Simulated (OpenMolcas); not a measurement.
# Ru⁴⁺ among point charges: CASSCF and CASPT2 levels and susceptibility, part 2 of 2

How does a field of 6 point charges split the states of Ru⁴⁺, and what χT follows?

OpenMolcas 26.06; ANO-RCC-VDZP, DKH2, active space 4 electrons in 5 orbitals (4d), orbitals: per spin and parity. Surroundings: 6 point charges of -1.7 e arranged as an octahedron (Oh), 2.04 Å from the ion.

### Step 7. CASPT2: IPEA 0.25, imaginary shift 0.1 (closed shells correlated: 4s 4p)

a.inp

```
>>> COPY JOB001 $Project.JobIph
&CASPT2
Multistate=5 1 2 3 4 5
NoMult
Frozen=8 6
IPEA=0.25
Imaginary=0.1
MaxIter=60
WThr=0.0 0.3 0.05
PrWF=0.5
NoMix
>>> COPY JOB002 $Project.JobIph
&CASPT2
Multistate=45 1 2 3 4 5 6 7 8 9 10 11 12 13 14 15 16 17 18 19 20 21 22
23 24 25 26 27 28 29 30 31 32 33 34 35 36 37 38 39 40 41 42 43 44 45
NoMult
Frozen=8 6
IPEA=0.25
Imaginary=0.1
MaxIter=60
WThr=0.0 0.3 0.05
PrWF=0.5
NoMix
>>> COPY JOB003 $Project.JobIph
&CASPT2
Multistate=50 1 2 3 4 5 6 7 8 9 10 11 12 13 14 15 16 17 18 19 20 21 22
23 24 25 26 27 28 29 30 31 32 33 34 35 36 37 38 39 40 41 42 43 44 45 46
47 48 49 50
NoMult
Frozen=8 6
IPEA=0.25
Imaginary=0.1
MaxIter=60
WThr=0.0 0.3 0.05
PrWF=0.5
NoMix
```

The log of the run:

```text
Orbital specifications:
      -----------------------

      Symmetry species                           1   2
                                                ag  au
      Frozen orbitals                            8   6
      Inactive orbitals                          1   3
      Active orbitals                            5   0
      Secondary orbitals                         7  13
      Deleted orbitals                           0   0
      Number of basis functions                 21  22
Type of calculation                        SS-CASPT2
      Fock operator                              state-specific
      IPEA shift                                 0.25
      Real shift                                 0.00
      Imaginary shift                            0.10
      The input orbitals will be transformed to quasi-canonical
Reference energy:       -4534.5258416805
      E2 (Non-variational):      -0.2201727362
      Shift correction:          -0.0000989983
      E2 (Variational):          -0.2202717345
      Total energy:           -4534.7461134150
      Residual norm:              0.0000000780
      Reference weight:           0.95673
      Contributions to the CASPT2 correlation energy
      Active & Virtual Only:         -0.0308062389
      One Inactive Excited:          -0.1090738203
      Two Inactive Excited:          -0.0802926770
Reference energy:       -4534.5258416805
      E2 (Non-variational):      -0.2202241289
      Shift correction:          -0.0000990976
      E2 (Variational):          -0.2203232265
      Total energy:           -4534.7461649070
      Residual norm:              0.0000001216
      Reference weight:           0.95670
      Contributions to the CASPT2 correlation energy
      Active & Virtual Only:         -0.0308062992
      One Inactive Excited:          -0.1091261719
      Two Inactive Excited:          -0.0802916578
::    CASPT2 Root  1     Total energy:  -4534.74611342
::    CASPT2 Root  2     Total energy:  -4534.74616491
::    CASPT2 Root  3     Total energy:  -4534.71795818
::    CASPT2 Root  4     Total energy:  -4534.71795818
::    CASPT2 Root  5     Total energy:  -4534.71796006
Orbital specifications:
      -----------------------

      Symmetry species                           1   2
                                                ag  au
      Frozen orbitals                            8   6
      Inactive orbitals                          1   3
      Active orbitals                            5   0
      Secondary orbitals                         7  13
      Deleted orbitals                           0   0
      Number of basis functions                 21  22
Type of calculation                        SS-CASPT2
      Fock operator                              state-specific
      IPEA shift                                 0.25
      Real shift                                 0.00
      Imaginary shift                            0.10
      The input orbitals will be transformed to quasi-canonical
Reference energy:       -4534.4546727366
      E2 (Non-variational):      -0.2232043503
      Shift correction:          -0.0001025816
      E2 (Variational):          -0.2233069318
      Total energy:           -4534.6779796685
      Residual norm:              0.0000008666
      Reference weight:           0.95625
      Contributions to the CASPT2 correlation energy
      Active & Virtual Only:         -0.0315415472
      One Inactive Excited:          -0.1110703794
      Two Inactive Excited:          -0.0805924237
Reference energy:       -4534.4546727366
      E2 (Non-variational):      -0.2231426886
      Shift correction:          -0.0001024757
      E2 (Variational):          -0.2232451643
      Total energy:           -4534.6779179009
      Residual norm:              0.0000008657
      Reference weight:           0.95628
      Contributions to the CASPT2 correlation energy
      Active & Virtual Only:         -0.0315352471
      One Inactive Excited:          -0.1110187167
      Two Inactive Excited:          -0.0805887248
::    CASPT2 Root  1     Total energy:  -4534.67797967
::    CASPT2 Root  2     Total energy:  -4534.67791790
::    CASPT2 Root  3     Total energy:  -4534.67790107
::    CASPT2 Root  4     Total energy:  -4534.65977622
::    CASPT2 Root  5     Total energy:  -4534.65979377
::    CASPT2 Root  6     Total energy:  -4534.65988131
::    CASPT2 Root  7     Total energy:  -4534.65979030
::    CASPT2 Root  8     Total energy:  -4534.65980135
::    CASPT2 Root  9     Total energy:  -4534.65650763
::    CASPT2 Root 10     Total energy:  -4534.65642962
::    CASPT2 Root 11     Total energy:  -4534.65653984
::    CASPT2 Root 12     Total energy:  -4534.65194008
::    CASPT2 Root 13     Total energy:  -4534.64787239
::    CASPT2 Root 14     Total energy:  -4534.63245796
::    CASPT2 Root 15     Total energy:  -4534.63245242
::    CASPT2 Root 16     Total energy:  -4534.63246986
::    CASPT2 Root 17     Total energy:  -4534.63606940
::    CASPT2 Root 18     Total energy:  -4534.63620766
::    CASPT2 Root 19     Total energy:  -4534.62892350
::    CASPT2 Root 20     Total energy:  -4534.62888990
::    CASPT2 Root 21     Total energy:  -4534.62885697
::    CASPT2 Root 22     Total energy:  -4534.62680081
::    CASPT2 Root 23     Total energy:  -4534.62635765
::    CASPT2 Root 24     Total energy:  -4534.62576849
::    CASPT2 Root 25     Total energy:  -4534.60995701
::    CASPT2 Root 26     Total energy:  -4534.61013326
::    CASPT2 Root 27     Total energy:  -4534.61013638
::    CASPT2 Root 28     Total energy:  -4534.60371104
::    CASPT2 Root 29     Total energy:  -4534.60348802
::    CASPT2 Root 30     Total energy:  -4534.60364696
Orbital specifications:
      -----------------------

      Symmetry species                           1   2
                                                ag  au
      Frozen orbitals                            8   6
      Inactive orbitals                          1   3
      Active orbitals                            5   0
      Secondary orbitals                         7  13
      Deleted orbitals                           0   0
      Number of basis functions                 21  22
Type of calculation                        SS-CASPT2
      Fock operator                              state-specific
      IPEA shift                                 0.25
      Real shift                                 0.00
      Imaginary shift                            0.10
      The input orbitals will be transformed to quasi-canonical
Reference energy:       -4534.4098576846
      E2 (Non-variational):      -0.2277814627
      Shift correction:          -0.0001064315
      E2 (Variational):          -0.2278878941
      Total energy:           -4534.6377455787
      Residual norm:              0.0000006526
      Reference weight:           0.95496
      Contributions to the CASPT2 correlation energy
      Active & Virtual Only:         -0.0317769216
      One Inactive Excited:          -0.1153919858
      Two Inactive Excited:          -0.0806125553
Reference energy:       -4534.4098576846
      E2 (Non-variational):      -0.2276950624
      Shift correction:          -0.0001062285
      E2 (Variational):          -0.2278012909
      Total energy:           -4534.6376589755
      Residual norm:              0.0000006482
      Reference weight:           0.95501
      Contributions to the CASPT2 correlation energy
      Active & Virtual Only:         -0.0317398733
      One Inactive Excited:          -0.1153614605
      Two Inactive Excited:          -0.0805937286
::    CASPT2 Root  1     Total energy:  -4534.63774558
::    CASPT2 Root  2     Total energy:  -4534.63765898
::    CASPT2 Root  3     Total energy:  -4534.63798065
::    CASPT2 Root  4     Total energy:  -4534.63368964
::    CASPT2 Root  5     Total energy:  -4534.63393747
::    CASPT2 Root  6     Total energy:  -4534.62460748
::    CASPT2 Root  7     Total energy:  -4534.61773309
::    CASPT2 Root  8     Total energy:  -4534.61905094
::    CASPT2 Root  9     Total energy:  -4534.61904730
::    CASPT2 Root 10     Total energy:  -4534.61945592
::    CASPT2 Root 11     Total energy:  -4534.61488602
::    CASPT2 Root 12     Total energy:  -4534.61484542
::    CASPT2 Root 13     Total energy:  -4534.61485277
::    CASPT2 Root 14     Total energy:  -4534.60251937
::    CASPT2 Root 15     Total energy:  -4534.60189465
::    CASPT2 Root 16     Total energy:  -4534.59030182
::    CASPT2 Root 17     Total energy:  -4534.59005485
::    CASPT2 Root 18     Total energy:  -4534.59030259
::    CASPT2 Root 19     Total energy:  -4534.58606381
::    CASPT2 Root 20     Total energy:  -4534.58649107
::    CASPT2 Root 21     Total energy:  -4534.58724525
::    CASPT2 Root 22     Total energy:  -4534.56776107
::    CASPT2 Root 23     Total energy:  -4534.56780760
::    CASPT2 Root 24     Total energy:  -4534.56780848
::    CASPT2 Root 25     Total energy:  -4534.56407467
::    CASPT2 Root 26     Total energy:  -4534.56405644
::    CASPT2 Root 27     Total energy:  -4534.56404044
::    CASPT2 Root 28     Total energy:  -4534.55109178
::    CASPT2 Root 29     Total energy:  -4534.55487893
::    CASPT2 Root 30     Total energy:  -4534.55447446
```

Time for this run: 5.1 s (1 thread of Arm Neoverse V2, shared host).

SS-CASPT2: lowest energy less the reference's lowest, -0.2203 hartree; reference weights 0.943 to 0.957.

States without spin-orbit coupling:

| state | degeneracy | E (cm-1) | free-ion L (%) |
| --- | --- | --- | --- |
| 5E | 2 | 0 | D (100) |
| 5T2 | 3 | 6185 | D (100) |
| 3T1 | 3 | 14970 | H (57) |
| 3T1 | 3 | 18944 | H (43) |
| 3E | 2 | 18953 | H (95) |
| 3T2 | 3 | 19675 | H (50) |
| 3A2 | 1 | 20674 | F (100) |
| 3A1 | 1 | 21567 | G (100) |
| 1T2 | 3 | 23779 | I (49) |
| 3E | 2 | 24142 | G (82) |
| 1E | 2 | 24653 | I (82) |
| 3T1 | 3 | 24950 | H (70) |
| 3T2 | 3 | 25733 | H (45) |
| 3T1 | 3 | 26300 | G (53) |
| 1A1 | 1 | 26673 | G (42) |
| 1T2 | 3 | 27863 | I (58) |
| 1A2 | 1 | 28182 | I (98) |
| 1T1 | 3 | 28812 | I (53) |
| 3E | 2 | 29857 | D (84) |
| 3T2 | 3 | 29863 | G (77) |
| 3T2 | 3 | 31155 | D (92) |
| 3T1 | 3 | 31280 | F (40) |
| 1E | 2 | 31589 | G (70) |
| 1T2 | 3 | 34220 | I (87) |

With spin-orbit coupling:

| E (cm-1) | Degeneracy | Label | 2S+1 |
| --- | --- | --- | --- |
| 0 | 1 | A1 | 5 |
| 280 | 3 | T1 | 5 |
| 540 | 2 | E | 5 |
| 680 | 3 | T2 | 5 |
| 840 | 1 | A2 | 5 |
| 6330 | 3 | T2 | 5 |
| 6440 | 3 | T1 | 5 |
| 6570 | 1 | A1 | 5 |
| 7310 | 3 | T1 | 5 |
| 7360 | 2 | E | 5 |
| 7830 | 3 | T2 | 5 |
| 14200 | 1 | A1 | 3 |
| 15330 | 3 | T1 | 3 |
| 15510 | 3 | T2 | 3 |
| 15700 | 2 | E | 3 |
| 18650 | 1 | A1 | 3 |
| 18980 | 3 | T1 | 3 |
| 19290 | 3 | T2 | 3 |
| 19450 | 3 | T1 | 3 |
| 19580 | 2 | E | 3 |
| 20300 | 3 | T2 | 3 |
| 20390 | 3 | T1 | 3 |
| 20940 | 2 | E | 3 |
| 21020 | 3 | T2 | 3 |

Powder χT (cm³ K/mol): 0.02 at 2 K, 0.04 at 5 K, 0.09 at 10 K, 0.18 at 20 K, 0.45 at 50 K, 0.88 at 100 K, 1.23 at 150 K, 1.49 at 200 K, 1.67 at 250 K, 1.81 at 300 K.

A ligand-field fit to the states below 45000 cm-1 gives 10Dq = 6438 cm-1, B = 752 cm-1 and C = 3702 cm-1 (C/B = 4.93), with a deviation of 494 cm-1.

### Step 8. The methods side by side

A. CASSCF
B. SS-CASPT2, IPEA 0.25, imaginary shift 0.1 (closed shells correlated: 4s 4p)

| method | ground state | first state of that spin (cm-1) | first gap with spin-orbit (cm-1) | χT at 300 K |
| --- | --- | --- | --- | --- |
| A | 5E | 5T2 6006 | 266.8 | 1.82 |
| B | 5E | 5T2 6185 | 277.5 | 1.81 |

### Step 9. Results

What follows sums up all 2 parts.

| quantity | value |
| --- | --- |
| method | SS-CASPT2, IPEA 0.25, imaginary shift 0.1 (closed shells correlated: 4s 4p) |
| spin-free ground state | 5E, 2-fold in its orbital part |
| first state of the same spin within the active space | 5T2 at 6180 cm⁻¹ |
| lowest level | 1-fold A1 |
| next level | 277.5 cm⁻¹ |
| χT at 300 K | 1.81 cm³ K/mol |
| effective moment at 300 K | 3.81 μB |

Cost by method:

| method | time of its own steps | time with the reference |
| --- | --- | --- |
| A. CASSCF | 19 s | 19 s |
| B. SS-CASPT2, IPEA 0.25, imaginary shift 0.1, +4s 4p | 5.1 s | 24 s |

Times are of one thread on a shared host.

The spin-free ground state (5E) comes to 100 % from free-ion D terms and keeps the highest spin of the shell. χT at 300 K is 1.81, against 3.01 cm³ K/mol for the spin alone, so spin-orbit coupling lowers it. An active space of the d shell alone favours high spin; real ions in strong fields can be low spin. A ligand-field fit to the states below 45000 cm-1 gives 10Dq = 6438 cm-1, B = 752 cm-1 and C = 3702 cm-1 (C/B = 4.93), with a deviation of 494 cm-1. CASPT2 does not keep the components of a term degenerate, and the means are used. An orbital doublet at a regular site is open to a Jahn-Teller distortion, which this geometry leaves out. The field of point charges can differ much from that of real complexes. With metal d orbitals alone active, the gaps between spin states are rough; where two lie within a few thousand cm-1, their order is open. Point charges carry no covalency, so the field is a model and not that of real ligands.
